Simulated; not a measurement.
# C4H5F3: a spread of methods and bases

How do the results and run time of C4H5F3 respond when the settings are drawn wide?

Computed with an electronic-structure code, Gaussian basis. Level: the settings change from run to run.

## Step 1: The geometry

An earlier PBE0-D4 in a triple-zeta def2 set relaxation fixed the geometry.

SMILES `FC1CC(F)(F)C1`, 12 atoms, charge 0, spin multiplicity 1.

Atoms are counted from 1 here; the program's logs count them from 0.

Bond lengths: F1–C2 1.371 Å, C2–C3 1.536 Å, C2–C7 1.536 Å, C2–H8 1.091 Å, C3–C4 1.525 Å, C3–H9 1.091 Å, C3–H10 1.088 Å, C4–F5 1.359 Å, C4–F6 1.349 Å, C4–C7 1.525 Å, C7–H11 1.088 Å, C7–H12 1.091 Å. Angles: F1–C2–C3 115.3°, F1–C2–C7 115.3°, F1–C2–H8 108.0°, C3–C2–C7 90.0°, C3–C2–H8 113.7°, C7–C2–H8 113.7°, C2–C3–C4 87.1°, C2–C3–H9 110.1°, C2–C3–H10 119.1°, C4–C3–H9 110.3°, C4–C3–H10 117.3°, H9–C3–H10 110.8°, C3–C4–F5 112.2°, C3–C4–F6 117.2°, C3–C4–C7 90.9°, F5–C4–F6 106.8°, F5–C4–C7 112.2°, F6–C4–C7 117.2° and more.

## Step 2: HSE06/aug-cc-pVDZ

Set apart from the defaults: unrestricted orbitals, D3(BJ) dispersion, high accuracy, the search for lower states set to off.

Input file in.yaml:

```yaml
crystal:
  periodic: [false, false, false]
  atoms:
    - {symbol: F, position_ang: [1.473509, -1.694936, -0.137970]}
    - {symbol: C, position_ang: [0.942715, -0.441484, -0.303343]}
    - {symbol: C, position_ang: [-0.475209, -0.400515, -0.891916]}
    - {symbol: C, position_ang: [-0.811021, 0.622825, 0.187243]}
    - {symbol: F, position_ang: [-0.741815, 1.898788, -0.276272]}
    - {symbol: F, position_ang: [-2.002592, 0.497725, 0.806429]}
    - {symbol: C, position_ang: [0.431038, 0.230153, 0.979504]}
    - {symbol: H, position_ang: [1.665314, 0.161022, -0.856312]}
    - {symbol: H, position_ang: [-0.990054, -1.341680, -0.694808]}
    - {symbol: H, position_ang: [-0.609934, -0.095123, -1.927688]}
    - {symbol: H, position_ang: [1.013388, 1.034560, 1.424518]}
    - {symbol: H, position_ang: [0.181563, -0.526337, 1.724616]}
basis:
  gaussian: {orbitals: aug-cc-pVDZ}
magnetization: {spin_polarized: true, initial_magnetization: 0}
hamiltonian: {xc: {name: HSE06}, dispersion: d3bj}
accuracy: high
scf: {lower_state_search: off}
output: {forces: true}
```

The run is started by

```bash
> dft run in.yaml --threads 4 --pin off --events-out ev --progress --plain --max-ram 11315MiB
```

What it wrote:

```text
Functional definition: HSE06
  name "HSE06"
  cite "Heyd, Scuseria & Ernzerhof, J. Chem. Phys. 118, 8207 (2003) doi:10.1063/1.1564060"
  cite "Krukau, Vydrov, Izmaylov & Scuseria, J. Chem. Phys. 125, 224106 (2006) doi:10.1063/1.2404663"
  cite "Heyd & Scuseria, J. Chem. Phys. 120, 7274 (2004) doi:10.1063/1.1668634"
  cite "Ernzerhof & Perdew, J. Chem. Phys. 109, 3313 (1998) doi:10.1063/1.476928"
  cite "Perdew, Burke & Ernzerhof, Phys. Rev. Lett. 77, 3865 (1996) doi:10.1103/PhysRevLett.77.3865"
  parent pbe
  parameter a = 0.25
  parameter omega = 0.11/bohr
  # The whole range is PBE's own exchange, as in plane waves. The composition of these papers is wPBEh.
  exchange = pbe_x - a*pbe_x_sr(omega) + a*exact_x_sr(omega)
  correlation = pbe_c
these checks for a lower state are left out or cut short: stability, starts, cluster_reference, orbital_swaps, neighbouring_geometries, increment
4101 factors; integrals over basis functions are off by at most 3.4e-9 eV
160 factors; integrals over basis functions are off by at most 1.0e-9 eV
mean field evaluation 1: about -12359.1628 eV, gradient 4.4e1 eV
mean field evaluation 2: about -12355.7780 eV, gradient 5.0e1 eV
mean field evaluation 4: about -12367.8122 eV, gradient 3.2e0 eV
mean field evaluation 8: about -12368.0574 eV, gradient 2.3e-1 eV
mean field evaluation 16: about -12368.0575 eV, gradient 1.5e-4 eV
mean field -12368.05754735 eV, -454.5177314947 hartree, gradient 6.7e-8 eV, S^2 0.000000; 0 other end points of the search recorded, 0 dependent functions left out
the calculation of the forces begins
reference -12368.05755679 eV, -454.5177318416 hartree; 28, 28 occupied and 178, 178 virtual orbitals, 4101 factors
Total energy: -12368.19793227 eV, -454.5228905452 hartree
Atom 0 at     1.473509    -1.694936    -0.137970 Å, force     0.155789    -0.361301     0.046318 eV/Å
Atom 1 at     0.942715    -0.441484    -0.303343 Å, force    -0.150306     0.220628    -0.001553 eV/Å
Atom 2 at    -0.475209    -0.400515    -0.891916 Å, force     0.027662     0.015349     0.015367 eV/Å
Atom 3 at    -0.811021     0.622825     0.187243 Å, force     0.259649    -0.259732    -0.038197 eV/Å
Atom 4 at    -0.741815     1.898788    -0.276272 Å, force     0.006999     0.393913    -0.136134 eV/Å
Atom 5 at    -2.002592     0.497725     0.806429 Å, force    -0.389145    -0.031957     0.199214 eV/Å
Atom 6 at     0.431038     0.230153     0.979504 Å, force     0.003264    -0.001626    -0.035010 eV/Å
Atom 7 at     1.665314     0.161022    -0.856312 Å, force     0.148525     0.097974    -0.104938 eV/Å
Atom 8 at    -0.990054    -1.341680    -0.694808 Å, force    -0.099893    -0.165924     0.035127 eV/Å
Atom 9 at    -0.609934    -0.095123    -1.927688 Å, force    -0.025904     0.063495    -0.202974 eV/Å
Atom 10 at     1.013388     1.034560     1.424518 Å, force     0.113550     0.160542     0.085004 eV/Å
Atom 11 at     0.181563    -0.526337     1.724616 Å, force    -0.050192    -0.131361     0.137776 eV/Å
Dipole moment:     0.167326    -0.027755    -0.071676 e Å
Checks for a lower state left out: stability, starts, cluster_reference, orbital_swaps, neighbouring_geometries, increment
```

Run time: 21 s. Hardware: 4 threads of Intel Xeon Platinum 8259CL at 2.50GHz, shared host; peak memory 1.5 GiB.

Largest force 0.438 eV/Å, dipole 0.88 D, ⟨S²⟩ 0.000.

## Step 3: PBE/6-31G*

Set apart from the defaults: unrestricted orbitals, finite nuclei, high accuracy, the search for lower states set to off.

in.yaml: that of step 2 with these lines changed.

```diff
@@ -16,5 +16,5 @@
 basis:
-  gaussian: {orbitals: aug-cc-pVDZ}
+  gaussian: {orbitals: "6-31G*", nuclear_model: gaussian}
 magnetization: {spin_polarized: true, initial_magnetization: 0}
-hamiltonian: {xc: {name: HSE06}, dispersion: d3bj}
+hamiltonian: {xc: {name: PBE}}
 accuracy: high
```

Same command.

What it wrote:

```text
Functional definition: PBE
  name "PBE"
  cite "Perdew, Burke & Ernzerhof, Phys. Rev. Lett. 77, 3865 (1996) doi:10.1103/PhysRevLett.77.3865"
  parent pbe
  parameter kappa = 0.804
  parameter beta = 0.06672455060314922
  exchange = pbe_x(kappa = kappa, mu = beta*pi^2/3)
  correlation = pbe_c(beta = beta)
these checks for a lower state are left out or cut short: stability, starts, cluster_reference, orbital_swaps, neighbouring_geometries, increment
2705 factors; integrals over basis functions are off by at most 4.3e-9 eV
mean field evaluation 1: about -12359.2879 eV, gradient 4.0e1 eV
mean field evaluation 2: about -12354.2606 eV, gradient 5.0e1 eV
mean field evaluation 4: about -12365.8956 eV, gradient 2.8e0 eV
mean field evaluation 8: about -12365.9135 eV, gradient 2.8e-2 eV
mean field evaluation 16: about -12365.9135 eV, gradient 9.0e-6 eV
mean field -12365.91347687 eV, -454.4389383579 hartree, gradient 1.2e-8 eV, S^2 0.000000; 0 other end points of the search recorded, 0 dependent functions left out
the calculation of the forces begins
reference -12365.91347888 eV, -454.4389384316 hartree; 28, 28 occupied and 87, 87 virtual orbitals, 2705 factors
Total energy: -12365.91347888 eV, -454.4389384316 hartree
Atom 0 at     1.473509    -1.694936    -0.137970 Å, force     0.283727    -0.619682     0.071438 eV/Å
Atom 1 at     0.942715    -0.441484    -0.303343 Å, force     0.060380    -0.045577    -0.013868 eV/Å
Atom 2 at    -0.475209    -0.400515    -0.891916 Å, force    -0.054020    -0.024897    -0.178465 eV/Å
Atom 3 at    -0.811021     0.622825     0.187243 Å, force     0.067374    -0.103493     0.002261 eV/Å
Atom 4 at    -0.741815     1.898788    -0.276272 Å, force     0.156539     0.777086    -0.337681 eV/Å
Atom 5 at    -2.002592     0.497725     0.806429 Å, force    -0.784557    -0.163681     0.435086 eV/Å
Atom 6 at     0.431038     0.230153     0.979504 Å, force     0.099002     0.081598     0.137533 eV/Å
Atom 7 at     1.665314     0.161022    -0.856312 Å, force     0.220322     0.309142    -0.210870 eV/Å
Atom 8 at    -0.990054    -1.341680    -0.694808 Å, force    -0.142789    -0.332261     0.042545 eV/Å
Atom 9 at    -0.609934    -0.095123    -1.927688 Å, force    -0.076970     0.091064    -0.398725 eV/Å
Atom 10 at     1.013388     1.034560     1.424518 Å, force     0.214213     0.293698     0.202576 eV/Å
Atom 11 at     0.181563    -0.526337     1.724616 Å, force    -0.043222    -0.262995     0.248170 eV/Å
Dipole moment:     0.129240    -0.018301    -0.056418 e Å
Checks for a lower state left out: stability, starts, cluster_reference, orbital_swaps, neighbouring_geometries, increment
```

It took 5.5 s on 4 threads of Intel Xeon Platinum 8259CL at 2.50GHz, shared host.

Largest force 0.912 eV/Å, dipole 0.68 D, ⟨S²⟩ 0.000.

## Step 4: PBE0-DH/pcseg-2

Set apart from the defaults: coordinates scaled by 0.96, a grid of angular degree 47.

Input file in.yaml:

```yaml
crystal:
  periodic: [false, false, false]
  atoms:
    - {symbol: F, position_ang: [1.414569, -1.627139, -0.132451]}
    - {symbol: C, position_ang: [0.905006, -0.423825, -0.291209]}
    - {symbol: C, position_ang: [-0.456201, -0.384495, -0.856240]}
    - {symbol: C, position_ang: [-0.778580, 0.597912, 0.179753]}
    - {symbol: F, position_ang: [-0.712142, 1.822837, -0.265221]}
    - {symbol: F, position_ang: [-1.922488, 0.477816, 0.774172]}
    - {symbol: C, position_ang: [0.413797, 0.220947, 0.940324]}
    - {symbol: H, position_ang: [1.598701, 0.154581, -0.822060]}
    - {symbol: H, position_ang: [-0.950452, -1.288012, -0.667016]}
    - {symbol: H, position_ang: [-0.585537, -0.091318, -1.850581]}
    - {symbol: H, position_ang: [0.972852, 0.993178, 1.367537]}
    - {symbol: H, position_ang: [0.174300, -0.505283, 1.655631]}
basis:
  gaussian: {orbitals: pcseg-2, final_grid: {core_spheres: 20, valence_spheres: 16, degree: 47}}
hamiltonian: {xc: {name: PBE0-DH}}
```

Same command.

What it wrote:

```text
Functional definition: PBE0-DH
  name "PBE0-DH"
  cite "Brémond & Adamo, J. Chem. Phys. 135, 024106 (2011) doi:10.1063/1.3604569"
  cite "Perdew, Burke & Ernzerhof, Phys. Rev. Lett. 77, 3865 (1996) doi:10.1103/PhysRevLett.77.3865"
  parameter a = 1/2
  parameter c = 1/8
  exchange = (1 - a)*pbe_x + a*exact_x
  correlation = (1 - c)*pbe_c + c*(mp2_os + mp2_ss)
1680 factors; integrals over basis functions are off by at most 8.8e-4 eV
mean field evaluation 1: about -12359.7775 eV, gradient 5.4e1 eV
mean field evaluation 2: about -12359.9531 eV, gradient 5.4e1 eV
mean field evaluation 4: about -12365.5560 eV, gradient 3.2e0 eV
mean field evaluation 8: about -12365.5779 eV, gradient 3.5e-1 eV
mean field evaluation 16: about -12365.5780 eV, gradient 8.9e-5 eV
mean field -12365.57803718 eV, -454.4266111765 hartree, gradient 9.7e-6 eV, S^2 0.000000; 0 other end points of the search recorded, 0 dependent functions left out
7 core orbitals not correlated: weight in the atoms' cores, before any rotation towards them, 1.000 or more for the frozen orbitals, at most 0.000 for the correlated occupied ones
reference -12365.57805808 eV, -454.4266119447 hartree; 21, 21 occupied and 252, 252 virtual orbitals, 1680 factors
second order -44.47729524 eV of doubles, -0.00000000 eV of singles
Total energy: -12371.13771999 eV, -454.6309257513 hartree
```

Wall time 9.5 s (4 threads of Intel Xeon Platinum 8259CL at 2.50GHz, shared host); peak memory 0.93 GiB.

## Step 5: B2PLYP/x2c-TZVPPall

Options: unrestricted orbitals, a point charge of 0.50 e beside it.

Input file in.yaml:

```yaml
crystal:
  periodic: [false, false, false]
  atoms:
    - {symbol: F, position_ang: [1.473509, -1.694936, -0.137970]}
    - {symbol: C, position_ang: [0.942715, -0.441484, -0.303343]}
    - {symbol: C, position_ang: [-0.475209, -0.400515, -0.891916]}
    - {symbol: C, position_ang: [-0.811021, 0.622825, 0.187243]}
    - {symbol: F, position_ang: [-0.741815, 1.898788, -0.276272]}
    - {symbol: F, position_ang: [-2.002592, 0.497725, 0.806429]}
    - {symbol: C, position_ang: [0.431038, 0.230153, 0.979504]}
    - {symbol: H, position_ang: [1.665314, 0.161022, -0.856312]}
    - {symbol: H, position_ang: [-0.990054, -1.341680, -0.694808]}
    - {symbol: H, position_ang: [-0.609934, -0.095123, -1.927688]}
    - {symbol: H, position_ang: [1.013388, 1.034560, 1.424518]}
    - {symbol: H, position_ang: [0.181563, -0.526337, 1.724616]}
basis:
  gaussian: {orbitals: x2c-TZVPPall, point_charges: [{charge: 0.50, position_ang: [4.541, -0.752, 0.933]}]}
magnetization: {spin_polarized: true, initial_magnetization: 0}
hamiltonian: {xc: {name: B2PLYP}}
output: {forces: true}
```

Same command.

What it wrote:

```text
Functional definition: B2PLYP
  name "B2PLYP"
  cite "Grimme, J. Chem. Phys. 124, 034108 (2006) doi:10.1063/1.2148954"
  cite "Becke, Phys. Rev. A 38, 3098 (1988) doi:10.1103/PhysRevA.38.3098"
  cite "Lee, Yang & Parr, Phys. Rev. B 37, 785 (1988) doi:10.1103/PhysRevB.37.785"
  parameter a = 0.53
  parameter c = 0.27
  exchange = (1 - a)*b88_x + a*exact_x
  correlation = (1 - c)*lyp_c + c*(mp2_os + mp2_ss)
1791 factors; integrals over basis functions are off by at most 9.0e-4 eV
mean field evaluation 1: about -12368.2573 eV, gradient 3.5e1 eV
mean field evaluation 2: about -12368.4220 eV, gradient 3.5e1 eV
mean field evaluation 4: about -12373.1746 eV, gradient 2.1e0 eV
mean field evaluation 8: about -12373.1981 eV, gradient 8.3e-2 eV
mean field evaluation 16: about -12373.1981 eV, gradient 5.1e-5 eV
mean field -12373.19811038 eV, -454.7066437015 hartree, gradient 9.1e-6 eV, S^2 0.000000; 0 other end points of the search recorded, 0 dependent functions left out
7 core orbitals not correlated: weight in the atoms' cores, before any rotation towards them, 1.000 or more for the frozen orbitals, at most 0.000 for the correlated occupied ones
reference -12373.19825389 eV, -454.7066489754 hartree; 21, 21 occupied and 259, 259 virtual orbitals, 1791 factors
second order -45.44463977 eV of doubles, -0.00000000 eV of singles
the calculation of the forces begins
Total energy: -12385.46830663 eV, -455.1575650966 hartree
Relativity: scalar
Atom 0 at     1.473509    -1.694936    -0.137970 Å, force     0.389736    -0.481774     0.119545 eV/Å
Atom 1 at     0.942715    -0.441484    -0.303343 Å, force    -0.104370     0.519721    -0.232480 eV/Å
Atom 2 at    -0.475209    -0.400515    -0.891916 Å, force    -0.141602    -0.152829    -0.246828 eV/Å
Atom 3 at    -0.811021     0.622825     0.187243 Å, force    -0.149128     0.000880    -0.019026 eV/Å
Atom 4 at    -0.741815     1.898788    -0.276272 Å, force     0.083619     0.210094    -0.079974 eV/Å
Atom 5 at    -2.002592     0.497725     0.806429 Å, force    -0.107182    -0.054868     0.099095 eV/Å
Atom 6 at     0.431038     0.230153     0.979504 Å, force     0.146726    -0.018871     0.371595 eV/Å
Atom 7 at     1.665314     0.161022    -0.856312 Å, force    -0.085583    -0.062380     0.007690 eV/Å
Atom 8 at    -0.990054    -1.341680    -0.694808 Å, force     0.059166     0.091381    -0.027443 eV/Å
Atom 9 at    -0.609934    -0.095123    -1.927688 Å, force     0.022068    -0.032443     0.125610 eV/Å
Atom 10 at     1.013388     1.034560     1.424518 Å, force    -0.084227    -0.041072    -0.037298 eV/Å
Atom 11 at     0.181563    -0.526337     1.724616 Å, force     0.005666     0.080954    -0.065714 eV/Å
Dipole moment:     0.016735     0.000115    -0.102187 e Å
```

Wall time 40 s (4 threads of Intel Xeon Platinum 8259CL at 2.50GHz, shared host); peak memory 1.6 GiB.

Largest force 0.631 eV/Å, dipole 0.50 D, ⟨S²⟩ 0.000.

## Step 6: B3LYP/cc-pVTZ-DK

This run has D3(BJ) dispersion.

in.yaml: that of step 5 with these lines changed.

```diff
@@ -16,5 +16,4 @@
 basis:
-  gaussian: {orbitals: x2c-TZVPPall, point_charges: [{charge: 0.50, position_ang: [4.541, -0.752, 0.933]}]}
-magnetization: {spin_polarized: true, initial_magnetization: 0}
-hamiltonian: {xc: {name: B2PLYP}}
+  gaussian: {orbitals: cc-pVTZ-DK}
+hamiltonian: {xc: {name: B3LYP}, dispersion: d3bj}
 output: {forces: true}
```

The command is unchanged.

What it wrote:

```text
Functional definition: B3LYP
  name "B3LYP"
  cite "Stephens, Devlin, Chabalowski & Frisch, J. Phys. Chem. 98, 11623 (1994) doi:10.1021/j100096a001"
  cite "Becke, Phys. Rev. A 38, 3098 (1988) doi:10.1103/PhysRevA.38.3098"
  cite "Lee, Yang & Parr, Phys. Rev. B 37, 785 (1988) doi:10.1103/PhysRevB.37.785"
  cite "Vosko, Wilk & Nusair, Can. J. Phys. 58, 1200 (1980) doi:10.1139/p80-159"
  parameter a0 = 0.2
  parameter ax = 0.72
  parameter ac = 0.81
  exchange = (1 - a0 - ax)*slater_x + ax*b88_x + a0*exact_x
  correlation = (1 - ac)*vwn_rpa_c + ac*lyp_c
1398 factors; their error is unknown
mean field evaluation 1: about -12385.5895 eV, gradient 6.2e1 eV
mean field evaluation 2: about -12383.3691 eV, gradient 6.8e1 eV
mean field evaluation 4: about -12393.0594 eV, gradient 3.5e0 eV
mean field evaluation 8: about -12393.0808 eV, gradient 3.5e-2 eV
mean field evaluation 16: about -12393.0474 eV, gradient 3.2e-4 eV
mean field -12393.04742910 eV, -455.4360927102 hartree, gradient 2.9e-5 eV, S^2 0.000000; 0 other end points of the search recorded, 0 dependent functions left out
the calculation of the forces begins
reference -12393.04765305 eV, -455.4361009401 hartree; 28, 28 occupied and 252, 252 virtual orbitals, 1398 factors
Total energy: -12393.44563953 eV, -455.4507266737 hartree
Relativity: scalar
Atom 0 at     1.473509    -1.694936    -0.137970 Å, force     0.154998    -0.351863     0.043520 eV/Å
Atom 1 at     0.942715    -0.441484    -0.303343 Å, force     0.186769     0.246834    -0.173616 eV/Å
Atom 2 at    -0.475209    -0.400515    -0.891916 Å, force    -0.168559    -0.147977    -0.233599 eV/Å
Atom 3 at    -0.811021     0.622825     0.187243 Å, force     0.091866    -0.135085     0.001046 eV/Å
Atom 4 at    -0.741815     1.898788    -0.276272 Å, force     0.032408     0.395639    -0.149021 eV/Å
Atom 5 at    -2.002592     0.497725     0.806429 Å, force    -0.365233    -0.052672     0.194615 eV/Å
Atom 6 at     0.431038     0.230153     0.979504 Å, force     0.093717     0.034545     0.308024 eV/Å
Atom 7 at     1.665314     0.161022    -0.856312 Å, force    -0.058733    -0.038916     0.041560 eV/Å
Atom 8 at    -0.990054    -1.341680    -0.694808 Å, force     0.034872     0.061868    -0.034511 eV/Å
Atom 9 at    -0.609934    -0.095123    -1.927688 Å, force     0.008361    -0.018424     0.073687 eV/Å
Atom 10 at     1.013388     1.034560     1.424518 Å, force    -0.043036    -0.054192    -0.032451 eV/Å
Atom 11 at     0.181563    -0.526337     1.724616 Å, force     0.032569     0.060242    -0.039255 eV/Å
Dipole moment:     0.160053    -0.023305    -0.069653 e Å
```

Wall time 6 s (4 threads of Intel Xeon Platinum 8259CL at 2.50GHz, shared host); peak memory 0.89 GiB.

Largest force 0.424 eV/Å, dipole 0.85 D.

## Step 7: r2SCANh/def2-TZVP

Options: D4 dispersion.

in.yaml: that of step 6 with these lines changed.

```diff
@@ -16,4 +16,4 @@
 basis:
-  gaussian: {orbitals: cc-pVTZ-DK}
-hamiltonian: {xc: {name: B3LYP}, dispersion: d3bj}
+  gaussian: {orbitals: def2-TZVP}
+hamiltonian: {xc: {name: r2SCANh}, dispersion: d4}
 output: {forces: true}
```

Same command.

What it wrote:

```text
Functional definition: r2SCANh
  name "r2SCANh"
  cite "Bursch, Neugebauer, Ehlert & Grimme, J. Chem. Phys. 156, 134105 (2022) doi:10.1063/5.0086040"
  cite "Furness, Kaplan, Ning, Perdew & Sun, J. Phys. Chem. Lett. 11, 8208 (2020) doi:10.1021/acs.jpclett.0c02405"
  cite "Furness, Kaplan, Ning, Perdew & Sun, J. Phys. Chem. Lett. 11, 9248 (2020) doi:10.1021/acs.jpclett.0c03077"
  parent r2scan
  parameter a = 0.1
  parameter k0 = 0.174
  parameter k1 = 0.065
  parameter a1 = 4.9479
  exchange = (1 - a)*r2scan_x(k0 = k0, k1 = k1, a1 = a1) + a*exact_x
  correlation = r2scan_c
1408 factors; their error is unknown
mean field evaluation 1: about -12370.8715 eV, gradient 6.1e1 eV
mean field evaluation 2: about -12368.7994 eV, gradient 6.5e1 eV
mean field evaluation 4: about -12378.3502 eV, gradient 4.0e0 eV
mean field evaluation 8: about -12378.3809 eV, gradient 4.9e-2 eV
mean field evaluation 16: about -12378.3469 eV, gradient 1.3e-2 eV
mean field -12378.34691252 eV, -454.8958586902 hartree, gradient 2.5e-5 eV, S^2 0.000000; 0 other end points of the search recorded, 0 dependent functions left out
the calculation of the forces begins
reference -12378.34692114 eV, -454.8958590071 hartree; 28, 28 occupied and 219, 219 virtual orbitals, 1408 factors
Total energy: -12378.40678488 eV, -454.8980589587 hartree
Atom 0 at     1.473509    -1.694936    -0.137970 Å, force     0.041008    -0.126148     0.022655 eV/Å
Atom 1 at     0.942715    -0.441484    -0.303343 Å, force     0.042438     0.174083    -0.079205 eV/Å
Atom 2 at    -0.475209    -0.400515    -0.891916 Å, force    -0.103278    -0.074314    -0.128574 eV/Å
Atom 3 at    -0.811021     0.622825     0.187243 Å, force     0.096798    -0.118441    -0.006951 eV/Å
Atom 4 at    -0.741815     1.898788    -0.276272 Å, force     0.008054     0.114607    -0.042519 eV/Å
Atom 5 at    -2.002592     0.497725     0.806429 Å, force    -0.114990     0.006444     0.053511 eV/Å
Atom 6 at     0.431038     0.230153     0.979504 Å, force     0.042999     0.027485     0.173503 eV/Å
Atom 7 at     1.665314     0.161022    -0.856312 Å, force    -0.022395    -0.026849     0.019897 eV/Å
Atom 8 at    -0.990054    -1.341680    -0.694808 Å, force     0.024978     0.043433    -0.000055 eV/Å
Atom 9 at    -0.609934    -0.095123    -1.927688 Å, force     0.003908    -0.015011     0.043869 eV/Å
Atom 10 at     1.013388     1.034560     1.424518 Å, force    -0.025344    -0.035368    -0.016537 eV/Å
Atom 11 at     0.181563    -0.526337     1.724616 Å, force     0.005825     0.030080    -0.039593 eV/Å
Dipole moment:     0.163365    -0.027151    -0.069961 e Å
```

It took 7 s on 4 threads of Intel Xeon Platinum 8259CL at 2.50GHz, shared host; peak memory 0.77 GiB.

Largest force 0.196 eV/Å, dipole 0.86 D.

(Continued in part 2 of 2.)
